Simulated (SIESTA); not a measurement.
The system is MgSi.

```
CELL_PARAMETERS angstrom
2.90839 0.00000 0.00000
0.00000 2.90839 0.00000
0.00000 0.00000 4.10343
ATOMIC_POSITIONS crystal
Si 0.50000 0.50000 0.50000
Mg 0.00000 0.00000 0.00000
```

The cell comes from a database or a generator and needn't be the stable form of this composition.

* Program: SIESTA 5.4.2
* Task: relaxation of cell and atoms
* Functional: PBE
* Potentials or basis: PseudoDojo 0.5 standard (PBE files)
* Basis: DZP (energy shift 0.003 Ry; two zetas on semicore shells)
* Grid cutoff: 800 Ry
* Energy shift: 0.003 Ry
* k mesh: 9 × 9 × 7
* Occupations: fermi-dirac, width 0.05 eV
* Spin: no spin polarisation

At the start: pressure 2.5 GPa; volume 17.35 Å³/atom.

Question: Where does the relaxation end?

Answer: Over 7 steps the energy falls by 25.4 meV/atom and the volume is 18.25 Å³/atom (+5.2 %); space group P4/mmm (No. 123, to 0.05 Å).

The path:
```csv
step,energy change (eV),largest force (eV/Å),pressure (GPa),volume (Å³)
1,0.0000,0.0000,2.50,34.71
2,-0.0084,0.0000,2.08,34.91
3,-0.0457,0.0000,-0.72,36.84
4,-0.0481,0.0000,-1.10,37.22
5,-0.0491,0.0000,-0.90,37.06
6,-0.0509,0.0000,0.08,36.45
7,-0.0508,0.0000,0.00,36.51
```

Final structure:
```yaml
crystal:
  lattice:
    - [3.03751, 0.00000, 0.00000]
    - [0.00000, 3.03751, 0.00000]
    - [0.00000, 0.00000, 3.95670]
  atoms:
    - { symbol: Si, position: [0.50000, 0.50000, 0.50000] }
    - { symbol: Mg, position: [0.00000, 0.00000, 0.00000] }
```

Caveat: the basis of atomic orbitals isn't converged, which shifts pressures, moduli and gaps.

Time and hardware: the PBE cell relaxation behind this (2 atoms in its input) took 4.6 min (wall time) on one thread of Arm Neoverse V2. The host was shared, so the time is rough.
